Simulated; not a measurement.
# NaRu: one candidate of a structure search

Where does this trial cell of NaRu go when cell and atoms are let free?

Computed with an electronic-structure code (DFT PBE, scalar-relativistic, plane waves, PAW, unless a step's input says otherwise).

### Step 1. The starting structure

Symmetry: P2, No. 3, monoclinic system. The conventional cell has a = 2.807 Å, b = 4.509 Å, c = 2.860 Å, α = 90.00°, β = 112.62°, γ = 90.00°. Na (site symmetry 2) has 2 Ru at 2.30 Å as nearest neighbours. Ru (site symmetry 2) has 2 Na at 2.30 Å as nearest neighbours.

Structure file:

```cif
data_structure
_symmetry_space_group_name_H-M 'P 1'
_symmetry_Int_Tables_number 1
_cell_length_a 2.8068
_cell_length_b 4.5089
_cell_length_c 2.8601
_cell_angle_alpha 90.000
_cell_angle_beta 112.623
_cell_angle_gamma 90.000
_cell_volume 33.41
loop_
_atom_site_label
_atom_site_type_symbol
_atom_site_fract_x
_atom_site_fract_y
_atom_site_fract_z
_atom_site_occupancy
Na1 Na 0.00000 0.06429 0.00000 1
Ru1 Ru 0.50000 0.43571 0.50000 1
```

Recipe of the guess: TaW type (Cmmm) distorted into a subgroup (P2, No. 3). Lengths come from tabulated atomic sizes and are only a guess.

### Step 2. The guess as it stands, on a coarse mesh

The input, input.yaml:

```yaml
crystal:
  lattice:
    - [2.80682086, 0.0, 0.0]
    - [0.0, 4.50890009, 0.0]
    - [-1.10018762, 0.0, 2.6400539]
  atoms:
    - { symbol: Na, position: [0.0, 0.06429209, 0.0] }
    - { symbol: Ru, position: [0.5, 0.43570791, 0.5] }
basis:
  ecutwfc: 420
kpoints:
  mp_grid: { grid: [6, 4, 6] }
hamiltonian:
  xc: pbe
scf:
  occupations: { method: gaussian, width: 0.1 }
  lower_state_search: "off"
output:
  forces: true
  stress: true
  eigenvalues: true
```

Started as:

```bash
dft run input.yaml --threads 1 --pin off --max-ram 2560MiB --backend cpu --events-out ev --progress --plain --runs-dir out
```

What it wrote, cut to the lines that bear on the results:

```text
[...]
SCF converged after 7 iterations
Free energy (F): -7361.707324 eV
[...]
E sigma→0 (E₀):  -7361.696267 eV
Entropy (-TS):   -0.022114 eV (-11.057 meV/atom)
Fermi energy:    11.354796 eV
[...]
--- Forces (eV/Å), atoms counted from 1 ---
  atom   1  Na     0.00000000    -5.02337882     0.00000000
  atom   2  Ru     0.00000000     5.02357545    -0.00000000
[...]
--- Stress (GPa, compression-positive) ---
       -2.073055      -0.000000       9.058367
       -0.000000      35.627796      -0.000000
        9.058381      -0.000000       5.846489
  P = ⅓ Tr σ = 13.1337 GPa (131.337 kbar)
--- Band table (eV; the first three rows and the last of 60) ---
  k-point 0: bands = ["-60.4186", "-40.0392", "-30.3543", "-30.2955", "-30.2807", "-12.0109", "-11.9122", "-11.7639", "6.4002", "8.7393", "9.3352", "11.1415", "11.6726", "12.1159", "14.4293", "18.2318", "26.0216"]
[...]
```

Wall time 2.5 s (1 thread of Arm Neoverse V2, shared host); peak memory 0.3 GiB.

From the probe: pressure 13.1 GPa, largest force 5.02 eV/Å, gap on this mesh none (metal). A guess like this is first relaxed loosely on the coarse mesh.

### Step 3. A loose first relaxation

Edit input.yaml of step 2 so:

```diff
@@ -21 +21,6 @@
   eigenvalues: true
+relax:
+  adjacent_minimum: "off"
+  f_tol: 0.04
+  max_steps: 70
+  cell: { stress_tol: 0.4 }
```

Started as:

```bash
dft run input.yaml --threads 1 --pin off --max-ram 2560MiB --backend cpu --events-out ev --progress --plain --runs-dir out
```

What it wrote:

```text
Warning: RAYON_NUM_THREADS=1 ignored (pool sized by the plan → 1); use --threads N
Engine: dft, aarch64-unknown-linux-gnu
Pseudopotentials: kind: paw
Pseudopotential: Na, paw, valence charge 9, recommended cutoff 420 eV (normal), Na.paw
Pseudopotential: Ru, paw, valence charge 16, recommended cutoff 420 eV (normal), Ru.paw
Functional definition: PBE
  parameter kappa = 0.804
  parameter beta = 0.06672455060314922
  exchange = pbe_x(kappa = kappa, mu = beta*pi^2/3)
  correlation = pbe_c(beta = beta)
Crystal: 2 atoms, lattice volume = 33.412 Å³
Basis set: ecut = 420 eV, 653 PW (Γ), exchange–correlation on 40×64×40 points (8 copies of the dense FFT grid, shifted against one another)
Bands: 17, of which v1, the nominal top of the filled ones, is band 13 counted from 1 (12 counted from 0)
Symmetry: 2 space group operations
Space group: P2 (ITA 3), of the structure as read, at distance tolerance 3.2e-5 Å
k-points: 60 of 144 (time reversal used)
Non-local potential: Na, projectors of the file, l = 0: 3, l = 1: 2, l = 2: 1
Non-local potential: Ru, projectors of the file, l = 0: 3, l = 1: 2, l = 2: 2, l = 3: 1
PAW form: soft (Blöchl's): semilocal exchange-correlation on the pseudo side does not see the compensation charge
PAW one-centre angular grid: Na, 110 points (default); XC on 64 Gauss nodes
PAW one-centre angular grid: Ru, 590 points (default); XC on 64 Gauss nodes
Initial density: superposition of atomic densities (neutral atoms: chi_scale 0, normalization atom), corrected by the library's trained network
Initial wavefunctions: pseudopotential atomic-orbital guess
Functional: x = pbe(κ = 0.804, μ = 0.2195149727645171), c = pbe(β = 0.06672455060314922)
SCF iter   1: F=—  HF=-7361.713776 eV  |F-HF|=—  |Δ(HF+E_count)|=         —  Δρ=1.39e-2  dr2=3.92e-2  ethr=1.77e-3  ⟨swp⟩=4.9  Hψ=4753  notcnv=0
preconditioner: auto → none  [metal: Δε(μ)=0.005 eV  Ē_g=15.812 eV  σ=0.100 eV  W_gap=0.03  n_scr=6 (ndim 8)  ℏωp=24.9 eV  f_vac=0.000  D(μ)=4.24/eV (n_scr^D=56)  sad-step TF]
SCF iter   2: F=—  HF=-7361.709587 eV  |F-HF|=—  |Δ(HF+E_count)|=   4.19e-3  Δρ=6.41e-3  dr2=1.60e-2  ethr=1.57e-4  ⟨swp⟩=1.1  Hψ=1504  notcnv=0
SCF iter   3: F=—  HF=-7361.707829 eV  |F-HF|=—  |Δ(HF+E_count)|=   1.76e-3  Δρ=1.98e-3  dr2=2.28e-3  ethr=6.42e-5  ⟨swp⟩=2.2  Hψ=1299  notcnv=0
SCF iter   4: F=—  HF=-7361.707599 eV  |F-HF|=—  |Δ(HF+E_count)|=   2.30e-4  Δρ=1.46e-3  dr2=1.12e-3  ethr=9.14e-6  ⟨swp⟩=2.0  Hψ=1388  notcnv=0
SCF iter   5: F=—  HF=-7361.707342 eV  |F-HF|=—  |Δ(HF+E_count)|=   2.57e-4  Δρ=2.85e-4  dr2=1.31e-5  ethr=4.49e-6  ⟨swp⟩=2.0  Hψ=1257  notcnv=0
SCF iter   6: F=—  HF=-7361.707324 eV  |F-HF|=—  |Δ(HF+E_count)|=   1.80e-5  Δρ=7.05e-5  dr2=8.43e-7  ethr=5.24e-8  ⟨swp⟩=2.1  Hψ=1469  notcnv=0
SCF iter   7: F=-7361.707324 eV  HF=-7361.707324 eV  |F-HF|=4.13e-8  |Δ(HF+E_count)|=   6.71e-8  Δρ=2.35e-5  dr2=9.31e-8  ethr=4.00e-10  ⟨swp⟩=5.4  Hψ=4555  notcnv=0
SCF 1 converged in 7 iterations: F = -7361.707324 eV  dr2 = 9.31e-8
relax step   1: F+E_penalty+E_count = -7361.70732391 eV  Δ(F+E_penalty+E_count) = +0.000e0 eV  max|allowed force component| = 5.023e0 eV/Å  Δτ_max = 0.0000 Å  P = +13.134 GPa  Ω = 33.412 Å³  (7 SCF iters, dr2 threshold 1.00e-7 eV, accepted)
Crystal: 2 atoms, lattice volume = 30.807 Å³
Basis set: ecut = 420 eV, 605 PW (Γ), exchange–correlation on 40×64×40 points (8 copies of the dense FFT grid, shifted against one another)
Initial density: handed on by an earlier stage of this run
Initial wavefunctions: those handed on with the density
iter 1 solved again at ethr=2.27e-3 eV; its pass at ethr=3.10e-3 eV (dr2=5.68e-1 eV) is discarded
SCF iter   1: F=—  HF=-7363.085324 eV  |F-HF|=—  |Δ(HF+E_count)|=         —  Δρ=4.12e-2  dr2=5.66e-1  ethr=2.27e-3  ⟨swp⟩=1.0  Hψ=5855  notcnv=0
preconditioner: auto → none  [metal: Δε(μ)=0.025 eV  Ē_g=16.305 eV  σ=0.100 eV  W_gap=0.14  n_scr=6 (ndim 8)  ℏωp=25.9 eV  f_vac=0.000  D(μ)=2.80/eV (n_scr^D=34)]
SCF iter   2: F=—  HF=-7362.964816 eV  |F-HF|=—  |Δ(HF+E_count)|=   1.21e-1  Δρ=1.49e-2  dr2=5.78e-2  ethr=2.26e-3  ⟨swp⟩=2.5  Hψ=1443  notcnv=0
SCF iter   3: F=—  HF=-7362.956883 eV  |F-HF|=—  |Δ(HF+E_count)|=   7.93e-3  Δρ=5.82e-3  dr2=1.63e-2  ethr=2.31e-4  ⟨swp⟩=2.0  Hψ=1664  notcnv=0  defer=2
SCF iter   4: F=—  HF=-7362.953448 eV  |F-HF|=—  |Δ(HF+E_count)|=   3.44e-3  Δρ=2.29e-3  dr2=8.70e-4  ethr=6.53e-5  ⟨swp⟩=2.0  Hψ=1299  notcnv=0  defer=2
SCF iter   5: F=—  HF=-7362.953450 eV  |F-HF|=—  |Δ(HF+E_count)|=   2.67e-6  Δρ=3.82e-4  dr2=2.22e-5  ethr=3.48e-6  ⟨swp⟩=2.7  Hψ=1664  notcnv=0  defer=2
SCF iter   6: F=—  HF=-7362.953445 eV  |F-HF|=—  |Δ(HF+E_count)|=   5.44e-6  Δρ=1.29e-4  dr2=2.33e-6  ethr=8.88e-8  ⟨swp⟩=2.5  Hψ=1696  notcnv=0  defer=2
SCF iter   7: F=-7362.953445 eV  HF=-7362.953445 eV  |F-HF|=7.42e-9  |Δ(HF+E_count)|=   3.70e-7  Δρ=3.37e-5  dr2=1.65e-7  ethr=8.00e-10  ⟨swp⟩=3.4  Hψ=4687  notcnv=0
SCF 2 converged in 7 iterations: F = -7362.953445 eV  dr2 = 1.65e-7
relax step   2: F+E_penalty+E_count = -7362.95344525 eV  Δ(F+E_penalty+E_count) = -1.246e0 eV  max|allowed force component| = 2.216e0 eV/Å  Δτ_max = 0.1718 Å  P = +9.693 GPa  Ω = 30.807 Å³  energy of the carried Pulay correction = +6.025e-4 eV  (7 SCF iters, dr2 threshold 2.00e-7 eV, accepted)
Crystal: 2 atoms, lattice volume = 30.815 Å³
Basis set: ecut = 420 eV, 609 PW (Γ), exchange–correlation on 40×64×40 points (8 copies of the dense FFT grid, shifted against one another)
iter 1 solved again at ethr=3.72e-4 eV; its pass at ethr=3.10e-3 eV (dr2=9.31e-2 eV) is discarded
SCF iter   1: F=—  HF=-7363.454564 eV  |F-HF|=—  |Δ(HF+E_count)|=         —  Δρ=1.96e-2  dr2=9.23e-2  ethr=3.72e-4  ⟨swp⟩=1.0  Hψ=6336  notcnv=0
preconditioner: auto → none  [metal: Δε(μ)=0.003 eV  Ē_g=16.304 eV  σ=0.100 eV  W_gap=0.01  n_scr=6 (ndim 8)  ℏωp=25.9 eV  f_vac=0.000  D(μ)=2.42/eV (n_scr^D=30)]
SCF iter   2: F=—  HF=-7363.435157 eV  |F-HF|=—  |Δ(HF+E_count)|=   1.94e-2  Δρ=8.59e-3  dr2=1.68e-2  ethr=3.69e-4  ⟨swp⟩=2.1  Hψ=1563  notcnv=0
SCF iter   3: F=—  HF=-7363.432756 eV  |F-HF|=—  |Δ(HF+E_count)|=   2.40e-3  Δρ=4.56e-3  dr2=5.13e-3  ethr=6.71e-5  ⟨swp⟩=2.0  Hψ=1430  notcnv=0
SCF iter   4: F=—  HF=-7363.432000 eV  |F-HF|=—  |Δ(HF+E_count)|=   7.56e-4  Δρ=1.50e-3  dr2=1.71e-4  ethr=2.05e-5  ⟨swp⟩=2.4  Hψ=1368  notcnv=0
SCF iter   5: F=—  HF=-7363.432042 eV  |F-HF|=—  |Δ(HF+E_count)|=   4.16e-5  Δρ=1.73e-4  dr2=4.72e-6  ethr=6.83e-7  ⟨swp⟩=2.5  Hψ=1716  notcnv=0
SCF iter   6: F=—  HF=-7363.432042 eV  |F-HF|=—  |Δ(HF+E_count)|=   3.70e-7  Δρ=4.91e-5  dr2=3.31e-7  ethr=1.89e-8  ⟨swp⟩=2.1  Hψ=1378  notcnv=0
SCF iter   7: F=-7363.432042 eV  HF=-7363.432042 eV  |F-HF|=3.04e-9  |Δ(HF+E_count)|=   1.36e-7  Δρ=8.97e-6  dr2=1.26e-8  ethr=8.00e-10  ⟨swp⟩=5.0  Hψ=4536  notcnv=0
SCF 3 converged in 7 iterations: F = -7363.432042 eV  dr2 = 1.26e-8
relax step   3: F+E_penalty+E_count = -7363.43204230 eV  Δ(F+E_penalty+E_count) = -4.786e-1 eV  max|allowed force component| = 5.819e-1 eV/Å  Δτ_max = 0.0827 Å  P = +7.001 GPa  Ω = 30.815 Å³  energy of the carried Pulay correction = +6.006e-4 eV  (7 SCF iters, dr2 threshold 2.00e-7 eV, accepted)
[... 11 lines left out ...]
relax step   4: F+E_penalty+E_count = -7363.59082816 eV  Δ(F+E_penalty+E_count) = -1.588e-1 eV  max|allowed force component| = 1.785e-1 eV/Å  Δτ_max = 0.0218 Å  P = +2.626 GPa  Ω = 32.028 Å³  energy of the carried Pulay correction = +3.141e-4 eV  (6 SCF iters, dr2 threshold 2.00e-7 eV, accepted)
[... 11 lines left out ...]
relax step   5: F+E_penalty+E_count = -7363.64202523 eV  Δ(F+E_penalty+E_count) = -5.120e-2 eV  max|allowed force component| = 5.458e-2 eV/Å  Δτ_max = 0.0183 Å  P = +4.308 GPa  Ω = 31.894 Å³  energy of the carried Pulay correction = +3.453e-4 eV  (6 SCF iters, dr2 threshold 2.00e-7 eV, accepted)
[... 11 lines left out ...]
relax step   6: F+E_penalty+E_count = -7363.66113496 eV  Δ(F+E_penalty+E_count) = -1.911e-2 eV  max|allowed force component| = 1.676e-3 eV/Å  Δτ_max = 0.0046 Å  P = -0.159 GPa  Ω = 33.093 Å³  energy of the carried Pulay correction = +7.109e-5 eV  (6 SCF iters, dr2 threshold 2.00e-7 eV, accepted)
[... 12 lines left out ...]
relax step   7: F+E_penalty+E_count = -7363.66245875 eV  Δ(F+E_penalty+E_count) = -1.324e-3 eV  max|allowed force component| = 4.287e-4 eV/Å  Δτ_max = 0.0002 Å  P = -0.030 GPa  Ω = 33.026 Å³  energy of the carried Pulay correction = +8.612e-5 eV  (6 SCF iters, dr2 threshold 2.00e-7 eV, accepted)
[... 11 lines left out ...]
relax step   8: F+E_penalty+E_count = -7363.67068644 eV  Δ(F+E_penalty+E_count) = -8.228e-3 eV  max|allowed force component| = 4.325e-4 eV/Å  Δτ_max = 0.0000 Å  P = +0.495 GPa  Ω = 33.026 Å³  stress off target by 1.35e0 GPa  SCF on the basis re-selected at this cell (its energy is not comparable with the rows above)  (6 SCF iters)
[... 12 lines left out ...]
relax step   9: F+E_penalty+E_count = -7363.67176421 eV  Δ(F+E_penalty+E_count) = -1.078e-3 eV  max|allowed force component| = 1.042e-3 eV/Å  Δτ_max = 0.0001 Å  P = +0.001 GPa  Ω = 33.249 Å³  energy of the carried Pulay correction = -4.620e-5 eV  (6 SCF iters, dr2 threshold 2.00e-7 eV, accepted)
iter 1 solved again at ethr=1.58e-8 eV; its pass at ethr=3.10e-3 eV (dr2=3.95e-6 eV) is discarded
SCF iter   1: F=—  HF=-7363.671703 eV  |F-HF|=—  |Δ(HF+E_count)|=         —  Δρ=1.72e-4  dr2=2.35e-7  ethr=1.58e-8  ⟨swp⟩=3.0  Hψ=7531  notcnv=0
preconditioner: auto → none  [metal: Δε(μ)=0.011 eV  Ē_g=16.074 eV  σ=0.100 eV  W_gap=0.06  n_scr=4 (ndim 8)  ℏωp=24.9 eV  f_vac=0.000  D(μ)=0.93/eV (n_scr^D=2)]
SCF iter   2: F=—  HF=-7363.671792 eV  |F-HF|=—  |Δ(HF+E_count)|=   8.84e-5  Δρ=8.58e-5  dr2=6.01e-8  ethr=9.40e-10  ⟨swp⟩=2.0  Hψ=1350  notcnv=0
SCF iter   3: F=—  HF=-7363.671810 eV  |F-HF|=—  |Δ(HF+E_count)|=   1.87e-5  Δρ=1.38e-5  dr2=7.01e-8  ethr=2.40e-10  ⟨swp⟩=2.0  Hψ=1417  notcnv=0
SCF iter   4: F=—  HF=-7363.671811 eV  |F-HF|=—  |Δ(HF+E_count)|=   3.35e-7  Δρ=3.58e-6  dr2=2.11e-9  ethr=2.40e-10  ⟨swp⟩=2.0  Hψ=1262  notcnv=0
iter 5 did not close the SCF: its close was put off for the readings that it lacked (scf_convergence_deferred on its scf_iter line)
SCF iter   5: F=-7363.671811 eV  HF=-7363.671811 eV  |F-HF|=3.94e-10  |Δ(HF+E_count)|=   2.72e-8  Δρ=5.09e-7  dr2=6.53e-11  ethr=8.42e-12  ⟨swp⟩=2.1  Hψ=1350  notcnv=0
SCF iter   6: F=-7363.671811 eV  HF=-7363.671811 eV  |F-HF|=0.00e0  |Δ(HF+E_count)|=  4.20e-10  Δρ=1.14e-7  dr2=3.44e-12  ethr=1.00e-12  ⟨swp⟩=2.0  Hψ=3024  notcnv=0
SCF 10 converged in 6 iterations: F = -7363.671811 eV  dr2 = 3.44e-12
relax step  10: F+E_penalty+E_count = -7363.67181066 eV  Δ(F+E_penalty+E_count) = -4.645e-5 eV  max|allowed force component| = 1.046e-3 eV/Å  Δτ_max = 0.0000 Å  P = -0.001 GPa  Ω = 33.249 Å³  stress off target by 7.86e-2 GPa  SCF on the basis re-selected at this cell (its energy is not comparable with the rows above)  (6 SCF iters)
basis re-selected at this cell: Δ(F+E_penalty+E_count) = -4.645e-5 eV, ΔP = -0.002 GPa vs the last step (what re-selecting the basis moved, of the pressure what is left beyond the Pulay correction that the steps carried, after the strain that the cell walked since its last selection, with what the two solves' SCF thresholds leave and, on support functions, any second-order correction that the steps lacked; it is no measure of the basis error at this ecutwfc). This SCF's stress stands 7.86e-2 GPa from its target on what of the cell is left free (relax.cell.stress_tol is 4.00e-1 GPa) and its largest allowed force component is 1.05e-3 eV/Å (relax.f_tol is 4.00e-2 eV/Å): within both
SCF converged after 6 iterations
Free energy (F): -7363.671811 eV
Harris-Foulkes:  -7363.671811 eV  (|F-HF|=0.00e0)
Internal energy: -7363.667165 eV  (E = F + TS)
E sigma→0 (E₀):  -7363.669488 eV
Entropy (-TS):   -0.004645 eV (-2.323 meV/atom)
Fermi energy:    11.974944 eV
--- Per-component energies (eV) ---
  E_band       = -366.645697
  E_kinetic    = 632.968901
  E_local      = -2942.005838  (includes V_loc(G=0)·N_el)
  E_nonlocal   = 459.643330
  E_hartree    = 1016.020741
  E_xc         = -228.436421
  E_vxc        = -287.777639  (∫ρ·V_xc dr)
  E_paw        = -3723.969334  (= ΣΔE_a)
  E_vpaw       = -261.515777  (= ΣTr[D̂ρ^β])
  E_aug_tail   = -0.000218  (compensation charges beyond the density's cutoff)
  E_ewald      = -2577.888326
  E_smearing   = -0.004645  (= −TS)
  E_closure    = 0.000000  (closes the sum)
  Σ components = -7363.671811   (vs F -7363.671811, Δ=0.00e0)
--- Forces (eV/Å), atoms counted from 1 ---
  atom   1  Na    -0.00000000    -0.00104517     0.00000000
  atom   2  Ru     0.00000000     0.00104594    -0.00000000
  max |Σ_I F_I| component: 7.68e-7 eV/Å
--- Stress (GPa, compression-positive) ---
       -0.040711      -0.000000       0.028019
       -0.000000       0.078628      -0.000000
        0.028019      -0.000000      -0.040611
  P = ⅓ Tr σ = -0.0009 GPa (-0.009 kbar)
--- Band table (eV; the first three rows and the last of 60) ---
  k-point 0: bands = ["-60.2915", "-40.5196", "-30.2396", "-29.8725", "-29.8462", "-12.3272", "-12.2581", "-12.2416", "6.3933", "8.5123", "10.4195", "10.9391", "12.2753", "12.7939", "12.9464", "15.6213", "27.4925"]
  k-point 1: bands = ["-60.2666", "-40.5016", "-30.2145", "-30.0467", "-29.8933", "-12.3836", "-12.3045", "-12.2710", "7.3161", "9.0449", "10.1694", "10.7547", "11.5590", "12.7259", "14.5005", "16.1362", "25.6857"]
  k-point 2: bands = ["-60.2166", "-40.4655", "-30.4003", "-30.1639", "-29.9721", "-12.6356", "-12.3210", "-12.2590", "8.1483", "9.4602", "9.9761", "11.6777", "12.3872", "13.2992", "16.4661", "17.5722", "20.6989"]
  k-point 59: bands = ["-60.1774", "-40.4390", "-30.6058", "-30.1264", "-30.0709", "-12.7675", "-12.3809", "-12.2284", "7.8417", "8.8407", "11.6379", "11.9724", "14.5326", "14.6323", "16.3386", "17.3673", "20.4839"]
--- Relaxed structure (8 steps of the walk, 8 accepted, 2 SCFs on fresh bases) ---
  F+E_penalty+E_count = -7363.67181066 eV   max|allowed force component| = 1.046e-3 eV/Å   (the final SCF, on the basis selected at the relaxed cell)
  cell:  # Å, volume = 33.2490 Å³
    - [2.6825223520884562, 4.1588524719704657e-17, -0.12486537628703365]
    - [6.680814779595287e-17, 5.2440993784375065, 1.5417649432901065e-16]
    - [-1.1689129336820416, 7.397208883849871e-17, 2.417960118847413]
  atoms:
    - { symbol: Na, position: [6.289364974639567e-34, 2.258122790358274e-5, 1.6050670063867843e-33] }
    - { symbol: Ru, position: [0.49999999999999994, 0.4999774187720965, 0.5] }
```

Run time: 31 s. Hardware: 1 thread of Arm Neoverse V2, shared host; peak memory 0.32 GiB.

Relaxation path:

```csv
step,energy from step 1 (eV/cell),largest force component (eV/Å),pressure (GPa),volume (Å³)
1,0.0000,5.0235,13.13,33.41
2,-1.2461,2.2159,9.69,30.81
3,-1.7247,0.5818,7.00,30.81
4,-1.8835,0.1785,2.63,32.03
5,-1.9347,0.0546,4.31,31.89
6,-1.9538,0.0017,-0.16,33.09
7,-1.9551,0.0004,-0.03,33.03
8,-1.9634,0.0004,0.50,33.03
9,-1.9644,0.0010,0.00,33.25
10,-1.9645,0.0010,0.00,33.25
```

Step 1 is the start. Steps 8, 10 each repeat the geometry before them on a plane-wave basis chosen anew, so the energy can jump there without any move.

|  | before | after | change |
| --- | --- | --- | --- |
| a (Å) | 2.807 | 2.685 | -4.3 % |
| b (Å) | 4.509 | 5.244 | +16.3 % |
| c (Å) | 2.860 | 2.686 | -6.1 % |
| β (°) | 112.62 | 118.47 | +5.2 % |
| volume (Å³/atom) | 16.71 | 16.62 | -0.5 % |
| shortest distance (Å) | 2.297 | 2.685 | +16.9 % |
| space group (0.01 Å) | P2 | Cmmm | changed |

### Step 4. Spin check on a coarse mesh

The input, input.yaml:

```yaml
crystal:
  lattice:
    - [1.3737992002, -2.3075698938, 0.0]
    - [1.3737992002, 2.3075698938, 0.0]
    - [0.0, 0.0, 5.2440993784]
  atoms:
    - { symbol: Na, position: [0.0, 0.0, 0.0] }
    - { symbol: Ru, position: [0.5, 0.5, 0.5], spin: 1.0 }
basis:
  ecutwfc: 420
kpoints:
  mp_grid: { grid: [8, 8, 4] }
hamiltonian:
  xc: pbe
scf:
  occupations: { method: gaussian, width: 0.1 }
  lower_state_search: "off"
output:
  forces: true
  stress: true
  eigenvalues: true
  populations: true
magnetization:
  spin_polarized: true
```

Started as:

```bash
dft run input.yaml --threads 1 --pin off --max-ram 2560MiB --backend cpu --events-out ev --progress --plain --runs-dir out
```

What it wrote, cut to the lines that bear on the results:

```text
[...]
SCF converged after 15 iterations
Magnetization: 0.6634 μB (12.8317 up, 12.1683 down)
Absolute magnetization: 0.7035 μB (∫|ρ↑−ρ↓|, with the PAW one-centre terms)
Spin contamination: 0.0033 ħ² per cell (⟨S²⟩ above its minimum at these occupations)
Per-site moments (μB) at R_I (Å): [(-0.007756513489514915, 1.1077912377604753), (0.6035409956597563, 1.1077912377604753)]
Free energy (F): -7363.626410 eV
[...]
E sigma→0 (E₀):  -7363.621273 eV
Entropy (-TS):   -0.010273 eV (-5.137 meV/atom)
Fermi energy:    12.232703 eV
[...]
--- Forces (eV/Å), atoms counted from 1 ---
  atom   1  Na    -0.00000000     0.00000000     0.00000000
  atom   2  Ru     0.00000000     0.00000000    -0.00000000
[...]
--- Stress (GPa, compression-positive) ---
        1.512379       0.000000      -0.000000
        0.000000      -0.048016       0.000000
       -0.000000       0.000000       0.298717
  P = ⅓ Tr σ = 0.5877 GPa (5.877 kbar)
--- Band table (eV; the first three rows and the last of 126) ---
  k-point 0 ↑: bands = ["-60.3187", "-40.4838", "-30.1628", "-30.0051", "-29.9660", "-12.2930", "-12.2178", "-12.2081", "6.2746", "8.5174", "10.1964", "10.6981", "12.2892", "12.6735", "12.8538", "15.6617", "27.4428"]
[...]
--- Löwdin populations: 2 sites ---
  site symbol       q [e]    m [muB]
     0     Na      8.5297    -0.0128
     1     Ru     16.3378     0.6676
  spilling = 0.005300 (of n_electrons = 25.000000)
```

It took 6 s on 1 thread of Arm Neoverse V2, shared host; peak memory 0.31 GiB.

By site:

```
atom  moment in the atom's sphere (μB)  Löwdin electrons
 Na1                             -0.01              8.53
 Ru2                              0.60             16.34
```

The same cell is solved with trial moments on Ru. The largest site moment that stays is 0.60 μB and the cell's total 0.66 μB. The workflow keeps spin only above 0.25 μB on a site, so spin is kept from here on.

(Continued in part 2 of 2.)
